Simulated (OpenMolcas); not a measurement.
# Ni³⁺ among point charges: CASSCF and CASPT2 levels and susceptibility, part 2 of 2

Aim: the splitting of the states of Ni³⁺ in the field of 4 point charges, its lowest levels with spin-orbit coupling and its magnetic susceptibility.

OpenMolcas 26.06; ANO-RCC-VDZP, DKH2, active space 7 electrons in 5 orbitals (3d), orbitals: per spin and parity. Surroundings: 4 point charges of -1.95 e arranged as a tetrahedron (Td), 1.82 Å from the ion. The steps go on from the part before.

## Step 6: CASPT2: IPEA 0.25, imaginary shift 0.1 (closed shells correlated: 3s 3p)

a.inp reads:

```
>>> COPY JOB001 $Project.JobIph
&CASPT2
Multistate=10 1 2 3 4 5 6 7 8 9 10
NoMult
Frozen=5
IPEA=0.25
Imaginary=0.1
MaxIter=60
WThr=0.0 0.3 0.05
PrWF=0.5
NoMix
>>> COPY JOB002 $Project.JobIph
&CASPT2
Multistate=40 1 2 3 4 5 6 7 8 9 10 11 12 13 14 15 16 17 18 19 20 21 22
23 24 25 26 27 28 29 30 31 32 33 34 35 36 37 38 39 40
NoMult
Frozen=5
IPEA=0.25
Imaginary=0.1
MaxIter=60
WThr=0.0 0.3 0.05
PrWF=0.5
NoMix
```

Output:

```text
Orbital specifications:
      -----------------------

      Symmetry species                           1
                                                 a
      Frozen orbitals                            5
      Inactive orbitals                          4
      Active orbitals                            5
      Secondary orbitals                        20
      Deleted orbitals                           0
      Number of basis functions                 34
Type of calculation                        SS-CASPT2
      Fock operator                              state-specific
      IPEA shift                                 0.25
      Real shift                                 0.00
      Imaginary shift                            0.10
      The input orbitals will be transformed to quasi-canonical
Reference energy:       -1523.7744760786
      E2 (Non-variational):      -0.3691222942
      Shift correction:          -0.0000852059
      E2 (Variational):          -0.3692075001
      Total energy:           -1524.1436835786
      Residual norm:              0.0000000690
      Reference weight:           0.95194
      Contributions to the CASPT2 correlation energy
      Active & Virtual Only:         -0.1475219175
      One Inactive Excited:          -0.1648090278
      Two Inactive Excited:          -0.0567913489
Reference energy:       -1523.7662622734
      E2 (Non-variational):      -0.3727174651
      Shift correction:          -0.0000891812
      E2 (Variational):          -0.3728066462
      Total energy:           -1524.1390689196
      Residual norm:              0.0000009370
      Reference weight:           0.95063
      Contributions to the CASPT2 correlation energy
      Active & Virtual Only:         -0.1496939895
      One Inactive Excited:          -0.1658233518
      Two Inactive Excited:          -0.0572001238
::    CASPT2 Root  1     Total energy:  -1524.14368358
::    CASPT2 Root  2     Total energy:  -1524.13906892
::    CASPT2 Root  3     Total energy:  -1524.13720998
::    CASPT2 Root  4     Total energy:  -1524.13776600
::    CASPT2 Root  5     Total energy:  -1524.12811669
::    CASPT2 Root  6     Total energy:  -1524.12822071
::    CASPT2 Root  7     Total energy:  -1524.12964173
::    CASPT2 Root  8     Total energy:  -1524.05156414
::    CASPT2 Root  9     Total energy:  -1524.05171170
::    CASPT2 Root 10     Total energy:  -1524.05157461
Orbital specifications:
      -----------------------

      Symmetry species                           1
                                                 a
      Frozen orbitals                            5
      Inactive orbitals                          4
      Active orbitals                            5
      Secondary orbitals                        20
      Deleted orbitals                           0
      Number of basis functions                 34
Type of calculation                        SS-CASPT2
      Fock operator                              state-specific
      IPEA shift                                 0.25
      Real shift                                 0.00
      Imaginary shift                            0.10
      The input orbitals will be transformed to quasi-canonical
Reference energy:       -1523.6703838378
      E2 (Non-variational):      -0.3791195536
      Shift correction:          -0.0000885116
      E2 (Variational):          -0.3792080652
      Total energy:           -1524.0495919031
      Residual norm:              0.0000004318
      Reference weight:           0.94999
      Contributions to the CASPT2 correlation energy
      Active & Virtual Only:         -0.1514026563
      One Inactive Excited:          -0.1691340914
      Two Inactive Excited:          -0.0585828059
Reference energy:       -1523.6703838378
      E2 (Non-variational):      -0.3793579718
      Shift correction:          -0.0000888031
      E2 (Variational):          -0.3794467749
      Total energy:           -1524.0498306128
      Residual norm:              0.0000004320
      Reference weight:           0.94992
      Contributions to the CASPT2 correlation energy
      Active & Virtual Only:         -0.1514696506
      One Inactive Excited:          -0.1693116265
      Two Inactive Excited:          -0.0585766947
::    CASPT2 Root  1     Total energy:  -1524.04959190
::    CASPT2 Root  2     Total energy:  -1524.04983061
::    CASPT2 Root  3     Total energy:  -1524.04926227
::    CASPT2 Root  4     Total energy:  -1524.04926104
::    CASPT2 Root  5     Total energy:  -1524.04932797
::    CASPT2 Root  6     Total energy:  -1524.04940072
::    CASPT2 Root  7     Total energy:  -1524.04668681
::    CASPT2 Root  8     Total energy:  -1524.04674798
::    CASPT2 Root  9     Total energy:  -1524.04669629
::    CASPT2 Root 10     Total energy:  -1524.02398516
::    CASPT2 Root 11     Total energy:  -1524.02404124
::    CASPT2 Root 12     Total energy:  -1524.02398161
::    CASPT2 Root 13     Total energy:  -1524.01724161
::    CASPT2 Root 14     Total energy:  -1524.01724358
::    CASPT2 Root 15     Total energy:  -1524.01700937
::    CASPT2 Root 16     Total energy:  -1524.01282291
::    CASPT2 Root 17     Total energy:  -1524.01310834
::    CASPT2 Root 18     Total energy:  -1524.01789457
::    CASPT2 Root 19     Total energy:  -1524.01746022
::    CASPT2 Root 20     Total energy:  -1524.01773674
::    CASPT2 Root 21     Total energy:  -1524.01269174
::    CASPT2 Root 22     Total energy:  -1524.01350312
::    CASPT2 Root 23     Total energy:  -1524.01266488
::    CASPT2 Root 24     Total energy:  -1524.01220561
::    CASPT2 Root 25     Total energy:  -1524.01221481
::    CASPT2 Root 26     Total energy:  -1524.01234444
::    CASPT2 Root 27     Total energy:  -1524.00624978
::    CASPT2 Root 28     Total energy:  -1524.00598102
::    CASPT2 Root 29     Total energy:  -1523.93635469
::    CASPT2 Root 30     Total energy:  -1523.93476516
```

Time for this run: 4.4 s (1 thread of Arm Neoverse V1, shared host).

SS-CASPT2: lowest energy less the reference's lowest, -0.3692 hartree; reference weights 0.945 to 0.952.

States without spin-orbit coupling:

| state | degeneracy | E (cm-1) | free-ion L (%) |
| --- | --- | --- | --- |
| 4A2 | 1 | 0 | F (100) |
| 4T2 | 3 | 1244 | F (100) |
| 4T1 | 3 | 3297 | F (100) |
| 4T1 | 3 | 20206 | P (100) |
| 2E | 2 | 20625 | G (95) |
| 2A1 | 1 | 20693 | G (100) |
| 2T1 | 3 | 20718 | G (96) |
| 2T2 | 3 | 21283 | G (99) |
| 2T1 | 3 | 26267 | H (62) |
| 2T1 | 3 | 27651 | H (57) |
| 2T2 | 3 | 27768 | H (93) |
| 2E | 2 | 28689 | H (87) |
| 2T1 | 3 | 28692 | H (78) |
| 2T2 | 3 | 28845 | D (92) |
| 2E | 2 | 30193 | D (87) |
| 2A2 | 1 | 45503 | F (100) |
| 2T2 | 3 | 45842 | F (100) |
| 2T1 | 3 | 46176 | F (100) |
| 2E | 2 | 70914 | D (100) |
| 2T2 | 3 | 71155 | D (100) |

With spin-orbit coupling:

```csv
E (cm-1),Degeneracy,Label,2S+1,g
0,4,Γ8,4,
1200,4,Γ8,4,
1490,2,Γ6,4,0.37 0.37 0.37
2090,2,Γ7,4,3.65 3.65 3.65
2230,4,Γ8,4,
3030,2,Γ6,4,2.36 2.36 2.36
3780,4,Γ8,4,
4530,2,Γ7,4,1.65 1.65 1.65
4800,4,Γ8,4,
20380,4,Γ8,4,
20390,2,Γ7,4,2.66 2.66 2.66
20560,2,Γ6,2,3.90 3.90 3.90
20670,4,Γ8,2,
20760,4,Γ8,4,
21340,2,Γ6,4,2.61 2.61 2.61
21380,4,Γ8,2,
21930,2,Γ6,2,1.87 1.87 1.87
21950,4,Γ8,2,
22460,2,Γ7,2,2.61 2.61 2.61
26500,4,Γ8,2,
27630,2,Γ6,2,1.39 1.39 1.39
27860,4,Γ8,2,
28000,2,Γ7,2,3.84 3.84 3.84
28280,2,Γ6,2,2.26 2.26 2.26
```

Powder χT (cm³ K/mol): 3.80 at 2 K, 3.80 at 5 K, 3.81 at 10 K, 3.82 at 20 K, 3.87 at 50 K, 3.93 at 100 K, 4.00 at 150 K, 4.07 at 200 K, 4.14 at 250 K, 4.20 at 300 K.

## Step 7: The methods side by side

A. CASSCF
B. SS-CASPT2, IPEA 0.25, imaginary shift 0.1 (closed shells correlated: 3s 3p)

| method | ground state | first state of that spin (cm-1) | first gap with spin-orbit (cm-1) | χT at 300 K |
| --- | --- | --- | --- | --- |
| A | 4A2 | 4T2 1803 | 1539.4 | 3.87 |
| B | 4A2 | 4T2 1244 | 1197.5 | 4.20 |

## Step 8: Results

The summary covers parts 1 to 2.

```
                                            quantity                                                                        value
                                              method  SS-CASPT2, IPEA 0.25, imaginary shift 0.1 (closed shells correlated: 3s 3p)
                              spin-free ground state                                              4A2, 1-fold in its orbital part
first state of the same spin within the active space                                                             4T2 at 1240 cm⁻¹
                                        lowest level                                                                    4-fold Γ8
                                          next level                                                                  1197.5 cm⁻¹
                                         χT at 300 K                                                               4.20 cm³ K/mol
                           effective moment at 300 K                                                                      5.80 μB
```

Cost by method:

| method | time of its own steps | time with the reference |
| --- | --- | --- |
| A. CASSCF | 11 s | 11 s |
| B. SS-CASPT2, IPEA 0.25, imaginary shift 0.1, +3s 3p | 4.4 s | 15 s |

Times are of one thread on a shared host.

The spin-free ground state (4A2) comes to 100 % from free-ion F terms and keeps the highest spin of the shell. χT at 300 K is 4.20, against 1.88 cm³ K/mol for the spin alone, so orbital moment adds to it. CASPT2 does not keep the components of a term degenerate, and the means are used. The field of point charges can differ much from that of real complexes. This is an electrostatic model: the charges have no orbitals.
